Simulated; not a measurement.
# TiH₄S₄: a spread of methods and bases

Aim: run TiH₄S₄ under a spread of inputs, and see what each costs and gives.

The runs use an electronic-structure code, Gaussian basis; the settings change from run to run.

### Step 1. The molecule

The geometry comes from an earlier relaxation with PBE0-D4 in a triple-zeta def2 set; it is a stationary point, not always the lowest conformer.

9 atoms, charge 0, spin multiplicity 1.

Atoms are counted from 1 here; the program's logs count them from 0.

Bond lengths: S1–Ti2 2.276 Å, S1–H6 1.350 Å, Ti2–S3 2.267 Å, Ti2–S4 2.276 Å, Ti2–S5 2.267 Å, S3–H7 1.348 Å, S4–H8 1.350 Å, S5–H9 1.348 Å. Angles: Ti2–S1–H6 89.8°, S1–Ti2–S3 107.5°, S1–Ti2–S4 109.8°, S1–Ti2–S5 112.9°, S3–Ti2–S4 112.9°, S3–Ti2–S5 106.4°, S4–Ti2–S5 107.4°, Ti2–S3–H7 91.6°, Ti2–S4–H8 89.8°, Ti2–S5–H9 91.7°.

### Step 2. B2PLYP/def2-TZVP

Options: finite nuclei, the search for lower states set to full.

Contents of in.yaml:

```yaml
crystal:
  periodic: [false, false, false]
  atoms:
    - {symbol: S, position_ang: [0.237333, 1.442830, -1.514562]}
    - {symbol: Ti, position_ang: [0.151517, 0.055868, 0.287474]}
    - {symbol: S, position_ang: [2.285785, -0.411486, 0.891488]}
    - {symbol: S, position_ang: [-1.048905, -1.806249, -0.231619]}
    - {symbol: S, position_ang: [-0.828085, 1.013960, 2.093225]}
    - {symbol: H, position_ang: [-1.081986, 1.246678, -1.722385]}
    - {symbol: H, position_ang: [2.239469, -1.607602, 0.272082]}
    - {symbol: H, position_ang: [-0.397771, -1.891863, -1.411018]}
    - {symbol: H, position_ang: [-1.468856, 1.911465, 1.318317]}
basis:
  gaussian: {orbitals: def2-TZVP, nuclear_model: gaussian}
hamiltonian: {xc: {name: B2PLYP}}
scf: {lower_state_search: full}
output: {forces: true}
```

Run with:

```
dft run in.yaml --threads 2 --pin off --events-out ev --progress --plain --max-ram 22528MiB --backend cpu
```

The log of the run (excerpt; [...] marks lines left out):

```text
Functional definition: B2PLYP
  name "B2PLYP"
  cite "Grimme, J. Chem. Phys. 124, 034108 (2006) doi:10.1063/1.2148954"
  cite "Becke, Phys. Rev. A 38, 3098 (1988) doi:10.1103/PhysRevA.38.3098"
  cite "Lee, Yang & Parr, Phys. Rev. B 37, 785 (1988) doi:10.1103/PhysRevB.37.785"
[...]
1478 factors; integrals over basis functions are off by at most 1.1e-3 eV
[...]
mean field -66498.50041010 eV, -2443.7748157687 hartree, gradient 7.4e-7 eV, S^2 0.000000; 3 other end points of the search recorded, 0 dependent functions left out
25 core orbitals not correlated: weight in the atoms' cores, before any rotation towards them, 1.000 or more for the frozen orbitals, at most 0.000 for the correlated occupied ones
reference -66498.50059005 eV, -2443.7748223816 hartree; 20, 20 occupied and 172, 172 virtual orbitals, 1478 factors
second order -39.38744050 eV of doubles, -0.00000000 eV of singles
[...]
Total energy: -66509.13519898 eV, -2444.1656370516 hartree
Atom 0 at     0.237333     1.442830    -1.514562 Å, force    -0.021106     0.201836    -0.268498 eV/Å
Atom 1 at     0.151517     0.055868     0.287474 Å, force    -0.014796    -0.005605    -0.031867 eV/Å
Atom 2 at     2.285785    -0.411486     0.891488 Å, force     0.301857    -0.122148     0.059635 eV/Å
Atom 3 at    -1.048905    -1.806249    -0.231619 Å, force    -0.158017    -0.278495    -0.104940 eV/Å
Atom 4 at    -0.828085     1.013960     2.093225 Å, force    -0.167690     0.179022     0.223333 eV/Å
Atom 5 at    -1.081986     1.246678    -1.722385 Å, force     0.045700     0.013647     0.005036 eV/Å
Atom 6 at     2.239469    -1.607602     0.272082 Å, force     0.029591     0.041280     0.025574 eV/Å
Atom 7 at    -0.397771    -1.891863    -1.411018 Å, force    -0.023312    -0.004222     0.041919 eV/Å
Atom 8 at    -1.468856     1.911465     1.318317 Å, force     0.007774    -0.025315     0.049808 eV/Å
Dipole moment:    -0.123676    -0.053645    -0.255263 e Å
```

It took 48 s on 2 threads of AMD EPYC 7R13, shared host; peak memory 0.8 GiB.

Largest force 0.337 eV/Å, dipole 1.39 D.

### Step 3. B97/STO-3G

This run has a grid of angular degree 23.

in.yaml: that of step 2 with these lines changed.

```diff
@@ -13,5 +13,4 @@
 basis:
-  gaussian: {orbitals: def2-TZVP, nuclear_model: gaussian}
-hamiltonian: {xc: {name: B2PLYP}}
-scf: {lower_state_search: full}
+  gaussian: {orbitals: STO-3G, final_grid: {core_spheres: 8, valence_spheres: 7, degree: 23}}
+hamiltonian: {xc: {name: B97}}
 output: {forces: true}
```

The command is unchanged.

The log of the run (excerpt; [...] marks lines left out):

```text
Functional definition: B97
  name "B97"
  cite "Becke, J. Chem. Phys. 107, 8554 (1997) doi:10.1063/1.475007"
[...]
      + integral(e_c_pw_opposite_spin*poly(b97_u_opposite, cos0, cos1, cos2))
696 factors; integrals over basis functions are off by at most 8.0e-5 eV
[...]
mean field -65803.01317934 eV, -2418.2161314563 hartree, gradient 2.8e-5 eV, S^2 0.000000; 0 other end points of the search recorded, 0 dependent functions left out
[...]
reference -65803.01318859 eV, -2418.2161317965 hartree; 45, 45 occupied and 13, 13 virtual orbitals, 696 factors
Total energy: -65803.01318859 eV, -2418.2161317965 hartree
Atom 0 at     0.237333     1.442830    -1.514562 Å, force     0.374675    -0.609042     0.922211 eV/Å
Atom 1 at     0.151517     0.055868     0.287474 Å, force     0.057489     0.021705     0.128546 eV/Å
Atom 2 at     2.285785    -0.411486     0.891488 Å, force    -0.896539     0.579672    -0.014320 eV/Å
Atom 3 at    -1.048905    -1.806249    -0.231619 Å, force     0.364389     0.923421     0.610944 eV/Å
Atom 4 at    -0.828085     1.013960     2.093225 Å, force     0.659349    -0.674672    -0.495792 eV/Å
Atom 5 at    -1.081986     1.246678    -1.722385 Å, force    -0.520690     0.024381    -0.173294 eV/Å
Atom 6 at     2.239469    -1.607602     0.272082 Å, force     0.074423    -0.485519    -0.248231 eV/Å
Atom 7 at    -0.397771    -1.891863    -1.411018 Å, force     0.202955    -0.159371    -0.485192 eV/Å
Atom 8 at    -1.468856     1.911465     1.318317 Å, force    -0.316049     0.379425    -0.244871 eV/Å
Dipole moment:    -0.132247    -0.056891    -0.273039 e Å
```

Run time: 2 s. Hardware: 2 threads of AMD EPYC 7R13, shared host.

Largest force 1.167 eV/Å, dipole 1.48 D.

### Step 4. B97/def2-SVP

in.yaml: that of step 3 with these lines changed.

```diff
@@ -13,3 +13,3 @@
 basis:
-  gaussian: {orbitals: STO-3G, final_grid: {core_spheres: 8, valence_spheres: 7, degree: 23}}
+  gaussian: {orbitals: def2-SVP}
 hamiltonian: {xc: {name: B97}}
```

The command is unchanged.

The log of the run (excerpt; [...] marks lines left out):

```text
Functional definition: B97
  name "B97"
  cite "Becke, J. Chem. Phys. 107, 8554 (1997) doi:10.1063/1.475007"
[...]
      + integral(e_c_pw_opposite_spin*poly(b97_u_opposite, cos0, cos1, cos2))
1199 factors; integrals over basis functions are off by at most 1.2e-3 eV
[...]
mean field -66501.47739884 eV, -2443.8842180870 hartree, gradient 3.1e-5 eV, S^2 0.000000; 0 other end points of the search recorded, 0 dependent functions left out
[...]
reference -66501.47745494 eV, -2443.8842201487 hartree; 45, 45 occupied and 78, 78 virtual orbitals, 1199 factors
Total energy: -66501.47745494 eV, -2443.8842201487 hartree
Atom 0 at     0.237333     1.442830    -1.514562 Å, force     0.266063     0.149954    -0.102523 eV/Å
Atom 1 at     0.151517     0.055868     0.287474 Å, force     0.042740     0.018665     0.087462 eV/Å
Atom 2 at     2.285785    -0.411486     0.891488 Å, force     0.140996     0.203846     0.157027 eV/Å
Atom 3 at    -1.048905    -1.806249    -0.231619 Å, force    -0.223488    -0.132813     0.190855 eV/Å
Atom 4 at    -0.828085     1.013960     2.093225 Å, force     0.063579    -0.115605     0.262156 eV/Å
Atom 5 at    -1.081986     1.246678    -1.722385 Å, force    -0.279984    -0.035330    -0.056713 eV/Å
Atom 6 at     2.239469    -1.607602     0.272082 Å, force    -0.001028    -0.253248    -0.127492 eV/Å
Atom 7 at    -0.397771    -1.891863    -1.411018 Å, force     0.129677    -0.028004    -0.255442 eV/Å
Atom 8 at    -1.468856     1.911465     1.318317 Å, force    -0.138554     0.192535    -0.155332 eV/Å
Dipole moment:    -0.159018    -0.068633    -0.327639 e Å
```

It took 9.1 s on 2 threads of AMD EPYC 7R13, shared host; peak memory 0.45 GiB.

Largest force 0.323 eV/Å, dipole 1.78 D.

### Step 5. B97/def2-TZVP

Set apart from the defaults: atoms shaken by 0.03 Å, density fitting with def2-universal-jkfit, the search for lower states set to full.

Contents of in.yaml:

```yaml
crystal:
  periodic: [false, false, false]
  atoms:
    - {symbol: S, position_ang: [0.225135, 1.490703, -1.495778]}
    - {symbol: Ti, position_ang: [0.146444, 0.073168, 0.292470]}
    - {symbol: S, position_ang: [2.343379, -0.438866, 0.898748]}
    - {symbol: S, position_ang: [-1.060466, -1.782088, -0.195936]}
    - {symbol: S, position_ang: [-0.816906, 1.050631, 2.047312]}
    - {symbol: H, position_ang: [-1.068868, 1.239208, -1.698998]}
    - {symbol: H, position_ang: [2.261974, -1.639814, 0.254650]}
    - {symbol: H, position_ang: [-0.386791, -1.885617, -1.394812]}
    - {symbol: H, position_ang: [-1.472656, 1.913409, 1.294400]}
basis:
  gaussian: {orbitals: def2-TZVP, fitting: {mean_field: def2-universal-jkfit}}
hamiltonian: {xc: {name: B97}}
scf: {lower_state_search: full}
```

The command is unchanged.

The log of the run (excerpt; [...] marks lines left out):

```text
Functional definition: B97
  name "B97"
  cite "Becke, J. Chem. Phys. 107, 8554 (1997) doi:10.1063/1.475007"
[...]
      + integral(e_c_pw_opposite_spin*poly(b97_u_opposite, cos0, cos1, cos2))
848 factors; integrals over basis functions are off by at most 5.6e-1 eV
[...]
mean field -66519.61984451 eV, -2444.5509406681 hartree, gradient 3.9e-5 eV, S^2 0.000000; 3 other end points of the search recorded, 0 dependent functions left out
reference -66519.61987306 eV, -2444.5509417172 hartree; 45, 45 occupied and 172, 172 virtual orbitals, 848 factors
Total energy: -66519.61987306 eV, -2444.5509417172 hartree
```

It took 27 s on 2 threads of AMD EPYC 7R13, shared host; peak memory 0.68 GiB.

### Step 6. BHLYP/aug-cc-pVTZ

Set apart from the defaults: atoms shaken by 0.03 Å.

Contents of in.yaml:

```yaml
crystal:
  periodic: [false, false, false]
  atoms:
    - {symbol: S, position_ang: [0.246885, 1.438139, -1.546940]}
    - {symbol: Ti, position_ang: [0.192982, 0.079508, 0.281567]}
    - {symbol: S, position_ang: [2.287804, -0.433061, 0.821202]}
    - {symbol: S, position_ang: [-1.085624, -1.788866, -0.209378]}
    - {symbol: S, position_ang: [-0.801454, 1.015520, 2.102511]}
    - {symbol: H, position_ang: [-1.074464, 1.174331, -1.654771]}
    - {symbol: H, position_ang: [2.252825, -1.704735, 0.304160]}
    - {symbol: H, position_ang: [-0.347480, -1.879841, -1.355030]}
    - {symbol: H, position_ang: [-1.414370, 1.902935, 1.354138]}
basis:
  gaussian: {orbitals: aug-cc-pVTZ}
hamiltonian: {xc: {name: BHLYP}}
```

Run with:

```
dft run in.yaml --threads 2 --pin off --events-out ev --progress --plain --max-ram 22528MiB --backend cuda --devices 0, --max-vram 18GiB
```

The log of the run:

```text
Functional definition: BHLYP
  name "BHLYP"
  cite "Becke, J. Chem. Phys. 98, 1372 (1993) doi:10.1063/1.464304"
  cite "Becke, Phys. Rev. A 38, 3098 (1988) doi:10.1103/PhysRevA.38.3098"
  cite "Lee, Yang & Parr, Phys. Rev. B 37, 785 (1988) doi:10.1103/PhysRevB.37.785"
  parameter a = 0.5
  exchange = (1 - a)*b88_x + a*exact_x
  correlation = lyp_c
2522 factors; their error is unknown
mean field evaluation 1: about -66524.0023 eV, gradient 3.1e1 eV
mean field evaluation 2: about -66509.2554 eV, gradient 1.0e2 eV
mean field evaluation 4: about -66526.4865 eV, gradient 6.0e0 eV
mean field evaluation 8: about -66526.5716 eV, gradient 1.1e-1 eV
mean field evaluation 16: about -66527.0797 eV, gradient 5.7e-4 eV
mean field -66527.07973292 eV, -2444.8250865106 hartree, gradient 6.6e-5 eV, S^2 0.000000; 0 other end points of the search recorded, 0 dependent functions left out
reference -66527.07996546 eV, -2444.8250950563 hartree; 45, 45 occupied and 340, 340 virtual orbitals, 2522 factors
Total energy: -66527.07996546 eV, -2444.8250950563 hartree
```

Wall time 4.9 s (1 × H100 (card shared with other runs) with 2 threads of AMD EPYC 7R13, shared host); peak host memory 0.97 GiB.

[end of part 1 of 2]
